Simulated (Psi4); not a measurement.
# SeO2 (SMILES O=[Se]=O): revPBE/def2-TZVPP

What is the vertical singlet–triplet gap of SeO2 at revPBE/def2-TZVPP? 

The results are computed with Psi4 1.11.

2 further runs of the same task are left out: 2 set aside as unsound or not needed.

**Measured values to compare with.**

NIST CCCBDB quotes, for the gas: dipole moment 2.62 D.

The runs below are set against these values where they give the same quantity.

## Step 1: The molecule

SeO2 has 3 atoms, charge 0, and is taken as a singlet. As SMILES, `O=[Se]=O`. Geometry: relaxed at PBE0-D4/def2-TZVP.

Bond lengths: O1–Se2 1.599 Å, Se2–O3 1.599 Å. Angles: O1–Se2–O3 113.8°.

## Step 2: Energy and gradient at revPBE/def2-TZVPP

o2se.xyz

```xyz
3
O2Se
O      0.450000    -1.291360     0.094840
Se    -0.515880    -0.067700    -0.261270
O      0.065880     1.359070     0.166440
```

run.py

```python
import numpy as np
from ase.calculators.psi4 import Psi4
from ase.io import read

atoms = read('o2se.xyz')
calc = Psi4(atoms=atoms, method='revpbe', basis='def2-TZVPP', memory='1600MB', num_threads=1, charge=0, multiplicity=1, label='calc', reference='rks')
calc.psi4.set_options({'puream': True, 'e_convergence': 1e-09, 'd_convergence': 1e-08, 'scf_type': 'pk', 'dft_radial_points': 99, 'dft_spherical_points': 590})
atoms.calc = calc

forces = atoms.get_forces()
print(f'energy: {atoms.get_potential_energy():.6f} eV')
print('forces / eV A^-1')
print(np.round(forces, 5))
```

The run is started by

```console
$ python run.py
```

calc.dat:

```text
[...]
  Running in c1 symmetry.
[...]
  Nuclear repulsion =  192.664803039660285
[...]
  Multiplicity = 1
[...]
  Nalpha       = 25
  Nbeta        = 25
[...]
    Number of basis functions: 110
[...]
   @RKS iter   1: -2551.05373778048533   -1.67181e+00   1.93540e-02 ADIIS/DIIS
[...]
   @RKS iter  12: -2551.77672753780007   -1.81899e-12   9.56438e-09 DIIS
[...]
    Orbital Energies [Eh]
    ---------------------
    Doubly Occupied:
       1A   -452.250784     2A    -57.533143     3A    -51.673998
       4A    -51.671808     5A    -51.671262     6A    -18.800049
       7A    -18.800033     8A     -7.670469     9A     -5.658755
      10A     -5.654656    11A     -5.650953    12A     -2.095796
      13A     -2.093708    14A     -2.091103    15A     -2.090984
      16A     -2.087802    17A     -0.984192    18A     -0.908099
      19A     -0.584749    20A     -0.405178    21A     -0.401751
      22A     -0.396332    23A     -0.307072    24A     -0.284962
      25A     -0.275163
[...]
  @RKS Final Energy: -2551.77672753780007
   => Energetics <=
    Nuclear Repulsion Energy =            192.6648030396602849
    One-Electron Energy =               -3931.5674269808350800
    Two-Electron Energy =                1291.1948971089991574
    DFT Exchange-Correlation Energy =    -104.0690007056244468
    Empirical Dispersion Energy =           0.0000000000000000
    VV10 Nonlocal Energy =                  0.0000000000000000
    Total Energy =                      -2551.7767275378000704
[...]
 Multipole Moments:
 ------------------------------------------------------------------------------------
     Multipole            Electronic (a.u.)      Nuclear  (a.u.)        Total (a.u.)
 ------------------------------------------------------------------------------------
 L = 1.  Multiply by 2.5417464519 to convert [e a0] to [Debye]
 Dipole X            :         -3.3858625            2.4959768           -0.8898857
 Dipole Y            :         -0.4443459            0.3275683           -0.1167776
 Dipole Z            :         -1.7148079            1.2641160           -0.4506919
 Magnitude           :                                                    1.0043190
[...]
  -Total Gradient:
     Atom            X                  Y                   Z
    ------   -----------------  -----------------  -----------------
       1       -0.020817182368     0.027560683070    -0.007558045822
       2        0.032972714968     0.004335169826     0.016700185470
       3       -0.012203981663    -0.031902202483    -0.009166676384
[...]
```

Standard output:

```text
energy: -69437.381581 eV
forces / eV A^-1
[[ 1.07046 -1.41723  0.38865]
 [-1.69553 -0.22292 -0.85876]
 [ 0.62755  1.64048  0.47137]]
```

It took 43 s on 1 thread of Intel Xeon Platinum 8488C (Sapphire Rapids), shared host; peak memory 0.58 GiB.

## Step 3: The triplet at the same level

input.dat

```
memory 1600 mb

molecule {
  0 3
  O
  Se 1 1.599088
  O 2 1.599079 1 113.79428
  symmetry c1
}

set reference uks
set puream true
set e_convergence 1e-09
set d_convergence 1e-08
set scf_type pk
set dft_radial_points 99
set dft_spherical_points 590
set maxiter 100

E, wfn = gradient('revpbe/def2-TZVPP', return_wfn=True)
oeprop(wfn, 'QUADRUPOLE', 'LOWDIN_CHARGES', 'MAYER_INDICES')
print_variables()
```

The run is started by

```console
$ psi4 input.dat output.dat -n 1
```

output.dat, cut to the lines that bear on the results:

```text
[...]
  Running in c1 symmetry.
[...]
  Nuclear repulsion =  192.664791919719107
[...]
  Multiplicity = 3
[...]
  Nalpha       = 26
  Nbeta        = 24
[...]
    Number of basis functions: 110
[...]
   @UKS iter   1: -2551.01474838503464   -1.63282e+00   1.92240e-02 ADIIS/DIIS
[...]
   @UKS iter  13: -2551.68791943721999   -3.18323e-12   5.23396e-09 DIIS
[...]
   @S^2 Observed:                2.007326120E+00
[...]
  @UKS Final Energy: -2551.68791943721999
   => Energetics <=
    Nuclear Repulsion Energy =            192.6647919197191072
    One-Electron Energy =               -3931.5942700595560382
    Two-Electron Energy =                1291.3309554115921856
    DFT Exchange-Correlation Energy =    -104.0893967089751015
    Empirical Dispersion Energy =           0.0000000000000000
    VV10 Nonlocal Energy =                  0.0000000000000000
    Total Energy =                      -2551.6879194372199890
[...]
  -Total Gradient:
     Atom            X                  Y                   Z
    ------   -----------------  -----------------  -----------------
       1        0.011786271725    -0.082506123722     0.000000000000
       2        0.058914923258     0.038403091728     0.000000000000
       3       -0.070744456071     0.044074817072    -0.000000000000
[...]
 Multipole Moments:
 ------------------------------------------------------------------------------------
     Multipole            Electronic (a.u.)      Nuclear  (a.u.)        Total (a.u.)
 ------------------------------------------------------------------------------------
 L = 1.  Multiply by 2.5417464519 to convert [e a0] to [Debye]
 Dipole X            :         -2.9485132            2.3597260           -0.5887872
 Dipole Y            :         -1.9223340            1.5384684           -0.3838656
 Dipole Z            :         -0.0000000            0.0000000           -0.0000000
 Magnitude           :                                                    0.7028678
 L = 2.  Multiply by 1.3450342976 to convert [e a0^2] to [Debye ang]
 Quadrupole XX       :        -72.6301476           51.4860294          -21.1441181
 Quadrupole XY       :         35.1681962          -33.2749531            1.8932430
[...]
```

Run time: 54 s. Hardware: 1 thread of Intel Xeon Platinum 8488C (Sapphire Rapids), shared host; peak memory 0.55 GiB.

## Step 4: What came out

At revPBE/def2-TZVPP:

| quantity | value |
| --- | --- |
| singlet: total energy | -2551.77673 Eh |
| singlet: dipole moment | 2.55 D |
| singlet: HOMO energy | -7.49 eV |
| singlet: LUMO energy | -4.72 eV |
| singlet: HOMO–LUMO gap | 2.76 eV |
| singlet: largest force on an atom | 1.914 eV/Å |
| triplet: total energy | -2551.68792 Eh |
| triplet: dipole moment | 1.79 D |
| triplet: HOMO energy (highest over α and β) | -5.12 eV |
| triplet: ⟨S²⟩ | 2.007 |
| triplet: largest force on an atom | 4.286 eV/Å |
| vertical energy of the triplet above the singlet | 2.417 eV |

**Reading.** At this shape the triplet lies 2.42 eV (56 kcal/mol) above the singlet. The largest force (singlet) is 1.91 eV/Å: the shape isn't a stationary point for this species at this level. At revPBE/def2-TZVPP: The measured dipole moment is 2.62 D (NIST CCCBDB); the computed value is 0.07 D (2.6 %) too low.
